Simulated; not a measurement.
# Al2RuCN2: what a guessed cell relaxes into

Aim: relax a trial structure of Al2RuCN2 and see where it ends.

Computed with an electronic-structure code (DFT PBE, scalar-relativistic, plane waves, PAW, unless a step's input says otherwise).

### 1 The starting structure

The structure is tetragonal, space group P4/mmm (No. 123). Conventional cell: a = 3.776 Å, b = 3.776 Å, c = 5.006 Å, α = 90.00°, β = 90.00°, γ = 90.00°. Al (site symmetry mmm) has 2 C at 1.89 Å and 4 N at 2.33 Å in its first shell of neighbours. Around Ru (site symmetry 4/mmm) lie 2 C at 2.50 Å. Around C (site symmetry 4/mmm) lie 4 Al at 1.89 Å and 2 Ru at 2.50 Å. N (site symmetry 4mm) is surrounded by 1 N at 2.29 Å and 4 Al at 2.33 Å.

Structure file:

```
CELL_PARAMETERS angstrom
3.77642 0.00000 0.00000
0.00000 3.77642 0.00000
0.00000 0.00000 5.00632
ATOMIC_POSITIONS crystal
Al 0.00000 0.50000 0.00000
Al 0.50000 0.00000 0.00000
Ru 0.00000 0.00000 0.50000
C 0.00000 0.00000 0.00000
N 0.50000 0.50000 0.27101
N 0.50000 0.50000 0.72899
```

Recipe of the guess: species swapped into a database cell of YCr2Si2C (P4/mmm, No. 123), with Ru on the Y sites, Al on the Cr sites and N on the Si sites. Lengths come from tabulated atomic sizes and are only a guess.

### 2 Probe: one point on a coarse mesh

Contents of input.yaml:

```yaml
crystal:
  lattice:
    - [3.77641954, 0.0, 0.0]
    - [0.0, 3.77641954, 0.0]
    - [0.0, 0.0, 5.00631621]
  atoms:
    - { symbol: Al, position: [0.0, 0.5, 0.0] }
    - { symbol: Al, position: [0.5, 0.0, 0.0] }
    - { symbol: Ru, position: [0.0, 0.0, 0.5], spin: 1.0 }
    - { symbol: C, position: [0.0, 0.0, 0.0] }
    - { symbol: "N", position: [0.5, 0.5, 0.27101299] }
    - { symbol: "N", position: [0.5, 0.5, 0.72898701] }
basis:
  ecutwfc: 420
kpoints:
  mp_grid: { grid: [4, 4, 4] }
hamiltonian:
  xc: pbe
scf:
  occupations: { method: gaussian, width: 0.1 }
  lower_state_search: "off"
output:
  forces: true
  stress: true
  eigenvalues: true
  populations: true
magnetization:
  spin_polarized: true
```

On the command line:

```sh
dft run input.yaml --threads 1 --pin off --max-ram 2560MiB --backend cpu --events-out ev --progress --plain --runs-dir out
```

The log of the run, shortened:

```text
Warning: RAYON_NUM_THREADS=1 ignored (pool sized by the plan → 1); use --threads N
[...]
Pseudopotentials: kind: paw
Pseudopotential: Al, paw, valence charge 3, recommended cutoff 420 eV (normal), Al.paw
Pseudopotential: Ru, paw, valence charge 16, recommended cutoff 420 eV (normal), Ru.paw
Pseudopotential: C, paw, valence charge 4, recommended cutoff 420 eV (normal), C.paw
Pseudopotential: N, paw, valence charge 5, recommended cutoff 420 eV (normal), N.paw
Functional definition: PBE
[...]
Crystal: 6 atoms, lattice volume = 71.397 Å³
Basis set: ecut = 420 eV, 1393 PW (Γ), exchange–correlation on 54×54×72 points (8 copies of the dense FFT grid, shifted against one another)
[...]
  atom   3  Ru     0.00000000     0.00000000     0.00000000
  atom   4  C      0.00000000     0.00000000     0.00000000
  atom   5  N      0.00000000     0.00000000    -1.03722910
  atom   6  N      0.00000000     0.00000000     1.03722910
[...]
--- Stress (GPa, compression-positive) ---
       -0.514813       0.000000       0.000000
        0.000000      -0.514813       0.000000
        0.000000       0.000000     -28.550605
  P = ⅓ Tr σ = -9.8601 GPa (-98.601 kbar)
--- Band table (eV; the first three rows and the last of 36) ---
[... band rows left out ...]
[...]
--- Löwdin populations: 6 sites ---
  site symbol       q [e]    m [muB]
     0     Al      2.0779    -0.0051
     1     Al      2.0779    -0.0051
     2     Ru     15.1548     2.6016
     3      C      5.1294     0.0340
     4      N      5.6591     0.2395
     5      N      5.6591     0.2395
  spilling = 0.006715 (of n_electrons = 36.000000)
```

It took 15 s on 1 thread of Intel Xeon at 2.50GHz (Skylake/Cascade Lake), shared host; peak memory 0.39 GiB.

Site by site:

```tsv
atom	moment in the atom's sphere (μB)	Löwdin electrons
Al1	0.00	2.08
Al2	0.00	2.08
Ru3	2.30	15.15
C4	0.03	5.13
N5	0.20	5.66
N6	0.20	5.66
```

The Löwdin counts miss 0.24 of the 36 electrons, which the atomic orbitals do not span, so they are no charges.

Read-out: pressure -9.9 GPa, largest force 1.04 eV/Å, gap on this mesh none (metal). A guess like this is first relaxed loosely on the coarse mesh.

### 3 Rough relaxation on the coarse mesh

input.yaml: that of step 2 with these lines changed.

```diff
@@ -28 +28,6 @@
   spin_polarized: true
+relax:
+  adjacent_minimum: "off"
+  f_tol: 0.04
+  max_steps: 70
+  cell: { stress_tol: 0.4 }
```

On the command line:

```sh
dft run input.yaml --threads 1 --pin off --max-ram 2560MiB --backend cpu --events-out ev --progress --plain --runs-dir out
```

The log of the run:

```text
Warning: RAYON_NUM_THREADS=1 ignored (pool sized by the plan → 1); use --threads N
Engine: dft, x86_64-unknown-linux-gnu
[... 6 set-up lines as earlier in the session ...]
  parameter kappa = 0.804
  parameter beta = 0.06672455060314922
  exchange = pbe_x(kappa = kappa, mu = beta*pi^2/3)
  correlation = pbe_c(beta = beta)
Crystal: 6 atoms, lattice volume = 71.397 Å³
Basis set: ecut = 420 eV, 1393 PW (Γ), exchange–correlation on 54×54×72 points (8 copies of the dense FFT grid, shifted against one another)
Bands: 25, of which v1, the nominal top of the filled ones, is band 18 counted from 1 (17 counted from 0)
Symmetry: 16 space group operations
Space group: P4/mmm (ITA 123), of the structure as read, at distance tolerance 4.1e-5 Å
Magnetic group: BNS 123.339 (UNI 999), of the structure as read, at distance tolerance 4.1e-5 Å
k-points: 18 of 64
Non-local potential: Al, projectors of the file, l = 0: 2, l = 1: 2, l = 2: 1
Non-local potential: Ru, projectors of the file, l = 0: 3, l = 1: 2, l = 2: 2, l = 3: 1
Non-local potential: C, projectors of the file, l = 0: 2, l = 1: 2, l = 2: 1
Non-local potential: N, projectors of the file, l = 0: 2, l = 1: 2, l = 2: 1
PAW form: soft (Blöchl's): semilocal exchange-correlation on the pseudo side does not see the compensation charge
PAW one-centre angular grid: Al, 110 points (default); XC on 64 Gauss nodes
PAW one-centre angular grid: Ru, 590 points (default); XC on 64 Gauss nodes
PAW one-centre angular grid: C, 110 points (default); XC on 64 Gauss nodes
PAW one-centre angular grid: N, 110 points (default); XC on 64 Gauss nodes
Initial density: superposition of atomic densities (chi_scale 0.1, normalization cell, long waves kept (reshape's long-wave potential 0.09 eV rms))
Starting moments: Σ|m| = 1 μB on 1 of 6 sites
Initial wavefunctions: pseudopotential atomic-orbital guess
Functional: x = pbe(κ = 0.804, μ = 0.2195149727645171), c = pbe(β = 0.06672455060314922)
SCF iter   1: F=—  HF=-7973.296336 eV  |F-HF|=—  |Δ(HF+E_count)|=         —  Δρ=9.29e-2 (↑8.91e-2 ↓9.29e-2)  dr2=4.96e1  dr2_m=8.57e-2  M=1.487 μB ∫|m|=1.516 μB  β_m=1.00  ethr=3.10e-3  ⟨swp⟩=6.0  Hψ=4123  notcnv=0
preconditioner: auto → Kerker (q_TF=auto, 2.434 Å⁻¹)  [metal: Δε(μ)=0.011 eV  Ē_g=9.235 eV  σ=0.100 eV  W_gap=0.06  n_scr=18 (ndim 8)  ℏωp=23.3 eV  f_vac=0.000  D(μ)=8.54/eV (n_scr^D=122)]
spin=Collinear: Kerker preconditioning applied to the charge; magnetization (m = ρ↑ − ρ↓) channel mixes plain (no charge-response kernel on spin).
SCF iter   2: F=—  HF=-7967.989476 eV  |F-HF|=—  |Δ(HF+E_count)|=    5.31e0  Δρ=4.83e-2 (↑4.82e-2 ↓4.83e-2)  dr2=1.11e1  dr2_m=1.11e-1  M=1.877 μB ∫|m|=1.904 μB  β_m=1.00  ethr=3.10e-3  ⟨swp⟩=3.0  Hψ=2146  notcnv=0  defer=45
SCF iter   3: F=—  HF=-7966.505531 eV  |F-HF|=—  |Δ(HF+E_count)|=    1.48e0  Δρ=3.53e-2 (↑3.20e-2 ↓3.53e-2)  dr2=4.35e0  dr2_m=2.76e-1  M=2.755 μB ∫|m|=2.783 μB  β_m=1.00  ethr=3.10e-3  ⟨swp⟩=2.8  Hψ=1821  notcnv=0  defer=54
SCF iter   4: F=—  HF=-7965.739689 eV  |F-HF|=—  |Δ(HF+E_count)|=   7.66e-1  Δρ=1.87e-2 (↑1.87e-2 ↓1.51e-2)  dr2=6.10e-1  dr2_m=3.52e-2  M=3.025 μB ∫|m|=3.079 μB  β_m=1.00  ethr=3.10e-3  ⟨swp⟩=2.6  Hψ=1707  notcnv=0  defer=57
SCF iter   5: F=—  HF=-7965.673387 eV  |F-HF|=—  |Δ(HF+E_count)|=   6.63e-2  Δρ=7.60e-3 (↑6.03e-3 ↓7.60e-3)  dr2=2.27e-1  dr2_m=5.00e-3  M=3.088 μB ∫|m|=3.159 μB  β_m=0.30  ethr=1.69e-3  ⟨swp⟩=2.9  Hψ=1777  notcnv=0  defer=51
Mixer restart at iter 5: flushing history
spin-set hold released at iteration 5 (site moments contracting): the magnetisation degrees of freedom join the quasi-Newton model from the next iteration; the mixer history was flushed
SCF iter   6: F=—  HF=-7965.689922 eV  |F-HF|=—  |Δ(HF+E_count)|=   1.65e-2  Δρ=6.14e-3 (↑4.87e-3 ↓6.14e-3)  dr2=1.36e-1  dr2_m=4.87e-3  M=3.097 μB ∫|m|=3.175 μB  β_m=0.65  ethr=6.30e-4  ⟨swp⟩=1.1  Hψ=876  notcnv=0  defer=51
SCF iter   7: F=—  HF=-7965.712498 eV  |F-HF|=—  |Δ(HF+E_count)|=   2.26e-2  Δρ=6.96e-3 (↑3.45e-3 ↓6.96e-3)  dr2=1.05e-1  dr2_m=4.13e-3  M=3.088 μB ∫|m|=3.179 μB  β_m=0.54  ethr=3.79e-4  ⟨swp⟩=2.3  Hψ=1327  notcnv=0  defer=50
SCF iter   8: F=—  HF=-7965.703293 eV  |F-HF|=—  |Δ(HF+E_count)|=   9.20e-3  Δρ=2.28e-3 (↑1.17e-3 ↓2.28e-3)  dr2=1.05e-2  dr2_m=9.77e-4  M=3.117 μB ∫|m|=3.220 μB  β_m=0.58  ethr=2.93e-4  ⟨swp⟩=1.6  Hψ=1151  notcnv=0  defer=49
SCF iter   9: F=—  HF=-7965.702949 eV  |F-HF|=—  |Δ(HF+E_count)|=   3.45e-4  Δρ=7.87e-4 (↑4.61e-4 ↓7.87e-4)  dr2=7.35e-4  dr2_m=1.30e-4  M=3.112 μB ∫|m|=3.217 μB  β_m=0.79  ethr=2.91e-5  ⟨swp⟩=1.1  Hψ=911  notcnv=0  defer=49
SCF iter  10: F=—  HF=-7965.703232 eV  |F-HF|=—  |Δ(HF+E_count)|=   2.83e-4  Δρ=2.28e-4 (↑1.05e-4 ↓2.28e-4)  dr2=5.35e-5  dr2_m=1.08e-5  M=3.109 μB ∫|m|=3.216 μB  β_m=0.90  ethr=2.04e-6  ⟨swp⟩=2.2  Hψ=1469  notcnv=0  defer=49
SCF iter  11: F=—  HF=-7965.703223 eV  |F-HF|=—  |Δ(HF+E_count)|=   8.77e-6  Δρ=5.99e-5 (↑3.38e-5 ↓5.99e-5)  dr2=4.38e-6  dr2_m=6.29e-7  M=3.109 μB ∫|m|=3.215 μB  β_m=0.93  ethr=1.49e-7  ⟨swp⟩=2.4  Hψ=1406  notcnv=0  defer=52
iter 12 did not close the SCF: its close was put off for a magnetic moment that had not settled (scf_convergence_deferred on its scf_iter line)
SCF iter  12: F=-7965.703224 eV  HF=-7965.703224 eV  |F-HF|=8.69e-9  |Δ(HF+E_count)|=   4.10e-7  Δρ=1.22e-5 (↑5.04e-6 ↓1.22e-5)  dr2=6.50e-8  dr2_m=3.16e-8  M=3.109 μB ∫|m|=3.215 μB  β_m=0.97  ethr=2.78e-10  ⟨swp⟩=8.2  Hψ=4893  notcnv=0
iter 13 did not close the SCF: its close was put off until two iterations running show no level that it waits for move by more than its bar (scf_convergence_deferred on its scf_iter line)
SCF iter  13: F=-7965.703224 eV  HF=-7965.703224 eV  |F-HF|=1.21e-8  |Δ(HF+E_count)|=   4.44e-8  Δρ=2.78e-6 (↑1.56e-6 ↓2.78e-6)  dr2=1.57e-8  dr2_m=1.43e-9  M=3.109 μB ∫|m|=3.215 μB  β_m=0.98  ethr=1.80e-10  ⟨swp⟩=2.5  Hψ=3101  notcnv=0
SCF iter  14: F=-7965.703224 eV  HF=-7965.703224 eV  |F-HF|=4.17e-10  |Δ(HF+E_count)|=  8.00e-11  Δρ=9.50e-7 (↑3.76e-7 ↓9.50e-7)  dr2=8.31e-10  dr2_m=1.28e-10  M=3.109 μB ∫|m|=3.215 μB  ethr=4.37e-11  ⟨swp⟩=2.0  Hψ=2472  notcnv=0
SCF 1 converged in 14 iterations: F = -7965.703224 eV  dr2 = 8.31e-10
relax step   1: F+E_penalty+E_count = -7965.70322363 eV  Δ(F+E_penalty+E_count) = +0.000e0 eV  max|allowed force component| = 1.037e0 eV/Å  Δτ_max = 0.0000 Å  P = -9.860 GPa  Ω = 71.397 Å³  (14 SCF iters, dr2 threshold 1.00e-7 eV, accepted)
[... from here on, the SCF cycles and remarks between the steps are left out ...]
relax step   2: F+E_penalty+E_count = -7966.35280106 eV  Δ(F+E_penalty+E_count) = -6.496e-1 eV  max|allowed force component| = 7.863e-1 eV/Å  Δτ_max = 0.0335 Å  P = -6.238 GPa  Ω = 68.293 Å³  energy of the carried Pulay correction = +7.373e-3 eV  (10 SCF iters, dr2 threshold 6.00e-7 eV, accepted)
relax step   3: F+E_penalty+E_count = -7966.89385699 eV  Δ(F+E_penalty+E_count) = -5.411e-1 eV  max|allowed force component| = 5.393e-1 eV/Å  Δτ_max = 0.0417 Å  P = -2.957 GPa  Ω = 65.874 Å³  energy of the carried Pulay correction = +1.335e-2 eV  (9 SCF iters, dr2 threshold 6.00e-7 eV, accepted)
relax step   4: F+E_penalty+E_count = -7967.31868992 eV  Δ(F+E_penalty+E_count) = -4.248e-1 eV  max|allowed force component| = 5.833e-1 eV/Å  Δτ_max = 0.0409 Å  P = -2.093 GPa  Ω = 64.069 Å³  energy of the carried Pulay correction = +1.795e-2 eV  (17 SCF iters, dr2 threshold 6.00e-7 eV, accepted)
relax step   5: F+E_penalty+E_count = -7967.75451732 eV  Δ(F+E_penalty+E_count) = -4.358e-1 eV  max|allowed force component| = 2.998e0 eV/Å  Δτ_max = 0.0743 Å  P = +5.240 GPa  Ω = 62.093 Å³  energy of the carried Pulay correction = +2.313e-2 eV  (15 SCF iters, dr2 threshold 6.00e-7 eV, accepted)
relax step   6: F+E_penalty+E_count = -7968.60783794 eV  Δ(F+E_penalty+E_count) = -8.533e-1 eV  max|allowed force component| = 1.886e0 eV/Å  Δτ_max = 0.1946 Å  P = +10.512 GPa  Ω = 62.019 Å³  energy of the carried Pulay correction = +2.333e-2 eV  (10 SCF iters, dr2 threshold 6.00e-7 eV, accepted)
relax step   7: F+E_penalty+E_count = -7968.56799821 eV  Δ(F+E_penalty+E_count) = +3.984e-2 eV  max|allowed force component| = 5.087e0 eV/Å  Δτ_max = 0.1935 Å  P = +6.251 GPa  Ω = 66.801 Å³  energy of the carried Pulay correction = +1.104e-2 eV  (14 SCF iters, dr2 threshold 6.00e-7 eV, rejected (line search))
relax step   8: F+E_penalty+E_count = -7968.82110249 eV  Δ(F+E_penalty+E_count) = -2.133e-1 eV  max|allowed force component| = 1.289e0 eV/Å  Δτ_max = 0.0426 Å  P = +2.351 GPa  Ω = 64.598 Å³  energy of the carried Pulay correction = +1.659e-2 eV  (13 SCF iters, accepted)
relax step   9: F+E_penalty+E_count = -7968.82469917 eV  Δ(F+E_penalty+E_count) = -3.597e-3 eV  max|allowed force component| = 1.820e0 eV/Å  Δτ_max = 0.0944 Å  P = +2.431 GPa  Ω = 66.860 Å³  energy of the carried Pulay correction = +1.089e-2 eV  (12 SCF iters, dr2 threshold 6.00e-7 eV, accepted)
relax step  10: F+E_penalty+E_count = -7968.89505595 eV  Δ(F+E_penalty+E_count) = -7.036e-2 eV  max|allowed force component| = 1.865e-1 eV/Å  Δτ_max = 0.0430 Å  P = -0.599 GPa  Ω = 66.531 Å³  energy of the carried Pulay correction = +1.171e-2 eV  (10 SCF iters, dr2 threshold 6.00e-7 eV, accepted)
relax step  11: F+E_penalty+E_count = -7968.89644285 eV  Δ(F+E_penalty+E_count) = -1.387e-3 eV  max|allowed force component| = 6.520e-3 eV/Å  Δτ_max = 0.0044 Å  P = +0.008 GPa  Ω = 66.386 Å³  energy of the carried Pulay correction = +1.207e-2 eV  (8 SCF iters, dr2 threshold 6.00e-7 eV, accepted)
relax step  12: F+E_penalty+E_count = -7968.92760091 eV  Δ(F+E_penalty+E_count) = -3.116e-2 eV  max|allowed force component| = 1.215e-2 eV/Å  Δτ_max = 0.0000 Å  P = +0.577 GPa  Ω = 66.386 Å³  stress off target by 9.88e-1 GPa  SCF on the basis re-selected at this cell (its energy is not comparable with the rows above)  (7 SCF iters)
relax step  13: F+E_penalty+E_count = -7968.92824791 eV  Δ(F+E_penalty+E_count) = -6.470e-4 eV  max|allowed force component| = 3.634e-3 eV/Å  Δτ_max = 0.0015 Å  P = +0.008 GPa  Ω = 66.690 Å³  energy of the carried Pulay correction = -7.023e-4 eV  (8 SCF iters, dr2 threshold 6.00e-7 eV, accepted)
relax step  14: F+E_penalty+E_count = -7968.92914616 eV  Δ(F+E_penalty+E_count) = -8.982e-4 eV  max|allowed force component| = 3.464e-3 eV/Å  Δτ_max = 0.0000 Å  P = +0.028 GPa  Ω = 66.690 Å³  stress off target by 5.72e-2 GPa  SCF on the basis re-selected at this cell (its energy is not comparable with the rows above)  (8 SCF iters)
basis re-selected at this cell: Δ(F+E_penalty+E_count) = -8.982e-4 eV, ΔP = +0.019 GPa vs the last step (what re-selecting the basis moved, of the pressure what is left beyond the Pulay correction that the steps carried, after the strain that the cell walked since its last selection, with what the two solves' SCF thresholds leave and, on support functions, any second-order correction that the steps lacked; it is no measure of the basis error at this ecutwfc). This SCF's stress stands 5.72e-2 GPa from its target on what of the cell is left free (relax.cell.stress_tol is 4.00e-1 GPa) and its largest allowed force component is 3.46e-3 eV/Å (relax.f_tol is 4.00e-2 eV/Å): within both
SCF converged after 8 iterations
Magnetization: -0.0001 μB (18.0000 up, 18.0000 down)
Absolute magnetization: 0.0001 μB (∫|ρ↑−ρ↓|, with the PAW one-centre terms)
Spin contamination: 0.0000 ħ² per cell (⟨S²⟩ above its minimum at these occupations)
Per-site moments (μB) at R_I (Å): [(8.882753151144089e-8, 0.8443798554024207), (8.882753167681016e-8, 0.8443798554024207), (-9.504877404803574e-6, 0.8206683698785018), (-4.8957063204522195e-6, 0.8206683698785018), (-1.8320455467832806e-5, 0.5716359276443997), (-1.8320455467845928e-5, 0.5716359276443997)]
Free energy (F): -7968.929146 eV
Harris-Foulkes:  -7968.929146 eV  (|F-HF|=1.09e-11)
Internal energy: -7968.911162 eV  (E = F + TS)
E sigma→0 (E₀):  -7968.920154 eV
Entropy (-TS):   -0.017984 eV (-2.997 meV/atom)
Fermi energy:    11.544741 eV
--- Per-component energies (eV) ---
  E_band       = -163.234457
  E_kinetic    = 915.882300
  E_local      = -2614.036267  (includes V_loc(G=0)·N_el)
  E_nonlocal   = 483.210107
  E_hartree    = 917.612978
  E_xc         = -438.720763
  E_vxc        = -510.176615  (∫ρ·V_xc dr)
  E_paw        = -4748.397075  (= ΣΔE_a)
  E_vpaw       = -273.339884  (= ΣTr[D̂ρ^β])
  E_aug_tail   = 0.000015  (compensation charges beyond the density's cutoff)
  E_ewald      = -2484.462457
  E_smearing   = -0.017984  (= −TS)
  E_closure    = 0.000000  (closes the sum)
  Σ components = -7968.929146   (vs F -7968.929146, Δ=0.00e0)
--- Forces (eV/Å), atoms counted from 1 ---
  atom   1  Al     0.00000000     0.00000000     0.00000000
  atom   2  Al     0.00000000     0.00000000    -0.00000000
  atom   3  Ru    -0.00000000     0.00000000     0.00000000
  atom   4  C      0.00000000     0.00000000     0.00000000
  atom   5  N      0.00000000     0.00000000     0.00346442
  atom   6  N     -0.00000000     0.00000000    -0.00346442
  max |Σ_I F_I| component: 4.34e-19 eV/Å
--- Stress (GPa, compression-positive) ---
        0.012731       0.000000       0.000000
        0.000000       0.012731      -0.000000
        0.000000      -0.000000       0.057228
  P = ⅓ Tr σ = 0.0276 GPa (0.276 kbar)
--- Band table (eV; the first three rows and the last of 36) ---
  k-point 0 ↑: bands = ["-60.7901", "-31.4149", "-30.5666", "-30.5666", "-9.6309", "-1.8067", "1.0908", "3.2103", "3.2103", "4.7167", "8.1190", "8.1190", "8.1996", "9.0202", "9.0202", "9.2671", "9.5432", "10.5641", "11.5347", "11.5347", "13.8512", "15.7180", "16.9120", "17.3814", "17.7778"]
  k-point 1 ↑: bands = ["-60.7902", "-31.4182", "-30.5659", "-30.5659", "-9.5720", "-1.3060", "0.2916", "3.1815", "3.1815", "5.9696", "7.0347", "7.2497", "7.2497", "8.5774", "9.8528", "10.0129", "10.0129", "10.6747", "11.8153", "11.8153", "12.7994", "14.7905", "17.3808", "17.4947", "18.5872"]
  k-point 2 ↑: bands = ["-60.7902", "-31.4216", "-30.5653", "-30.5653", "-9.5113", "-0.5865", "-0.3373", "3.1407", "3.1407", "5.1128", "6.9388", "6.9388", "7.6120", "9.1428", "9.6079", "9.9010", "9.9010", "10.7938", "11.7010", "12.9767", "12.9767", "14.0110", "16.9987", "17.5684", "18.4979"]
  k-point 17 ↓: bands = ["-60.7900", "-31.4204", "-30.5691", "-30.5691", "-9.2993", "-0.2451", "0.0406", "1.7315", "1.7315", "5.0660", "7.3462", "7.3462", "7.7257", "8.1849", "8.1849", "10.7276", "10.8323", "11.6895", "12.7916", "12.7916", "15.6904", "15.6904", "16.1994", "18.7097", "18.8471"]
--- Relaxed structure (12 steps of the walk, 11 accepted, 2 SCFs on fresh bases) ---
  F+E_penalty+E_count = -7968.92914616 eV   max|allowed force component| = 3.464e-3 eV/Å   (the final SCF, on the basis selected at the relaxed cell)
  cell:  # Å, volume = 66.6901 Å³
    - [4.0939629352844635, -8.765926191908835e-35, 0.0]
    - [6.136148334336185e-34, 4.0939629352844635, 0.0]
    - [0.0, 0.0, 3.978998156986676]
  atoms:
    - { symbol: Al, position: [2.415389127348051e-34, 0.5, 6.930139460674648e-19] }
    - { symbol: Al, position: [0.5, 9.70671172727864e-35, 6.930139460674648e-19] }
    - { symbol: Ru, position: [5.2432346474859745e-34, -6.290188256312428e-35, 0.5000000000000001] }
    - { symbol: C, position: [5.637678756670412e-34, -9.457693981581396e-35, 6.930139460674648e-19] }
    - { symbol: N, position: [0.5, 0.5, 0.1741373094862392] }
    - { symbol: N, position: [0.5, 0.5, 0.8258626905137613] }
--- Löwdin populations: 6 sites ---
  site symbol       q [e]    m [muB]
     0     Al      2.1463     0.0000
     1     Al      2.1463     0.0000
     2     Ru     15.6527    -0.0000
     3      C      4.9003    -0.0000
     4      N      5.4324    -0.0000
     5      N      5.4324    -0.0000
  spilling = 0.008045 (of n_electrons = 36.000000)
```

Run time: 2.9 min. Hardware: 1 thread of Intel Xeon at 2.50GHz (Skylake/Cascade Lake), shared host; peak memory 0.41 GiB.

The steps of the relaxation:

| step | E - E(step 1) (eV/cell) | largest force component (eV/Å) | pressure (GPa) | volume (Å³) |
| --- | --- | --- | --- | --- |
| 1 | 0.0000 | 1.0372 | -9.86 | 71.40 |
| 2 | -0.6496 | 0.7863 | -6.24 | 68.29 |
| 3 | -1.1906 | 0.5393 | -2.96 | 65.87 |
| 4 | -1.6155 | 0.5833 | -2.09 | 64.07 |
| 5 | -2.0513 | 2.9981 | 5.24 | 62.09 |
| 6 | -2.9046 | 1.8860 | 10.51 | 62.02 |
| 7 | -2.8648 | 5.0866 | 6.25 | 66.80 |
| 8 | -3.1179 | 1.2890 | 2.35 | 64.60 |
| 9 | -3.1215 | 1.8205 | 2.43 | 66.86 |
| 10 | -3.1918 | 0.1865 | -0.60 | 66.53 |
| 11 | -3.1932 | 0.0065 | 0.01 | 66.39 |
| 12 | -3.2244 | 0.0121 | 0.58 | 66.39 |
| 13 | -3.2250 | 0.0036 | 0.01 | 66.69 |
| 14 | -3.2259 | 0.0035 | 0.03 | 66.69 |

Step 1 is the start. Steps 12, 14 each repeat the geometry before them on a plane-wave basis chosen anew, so the energy can jump there without any move. Step 7 was tried and not accepted.

|  | before | after | change |
| --- | --- | --- | --- |
| a (Å) | 3.776 | 4.094 | +8.4 % |
| b (Å) | 3.776 | 4.094 | +8.4 % |
| c (Å) | 5.006 | 3.979 | -20.5 % |
| volume (Å³/atom) | 11.90 | 11.12 | -6.6 % |
| shortest distance (Å) | 1.888 | 1.386 | -26.6 % |
| space group (0.01 Å) | P4/mmm | P4/mmm | same |

The run keeps the 16 symmetry operations of the start, so it could not have lowered the symmetry.

Per atom:

```tsv
atom	Löwdin electrons
Al1	2.15
Al2	2.15
Ru3	15.65
C4	4.90
N5	5.43
N6	5.43
```

The Löwdin counts miss 0.29 of the 36 electrons, which the atomic orbitals do not span, so they are no charges.

[end of part 1 of 3]
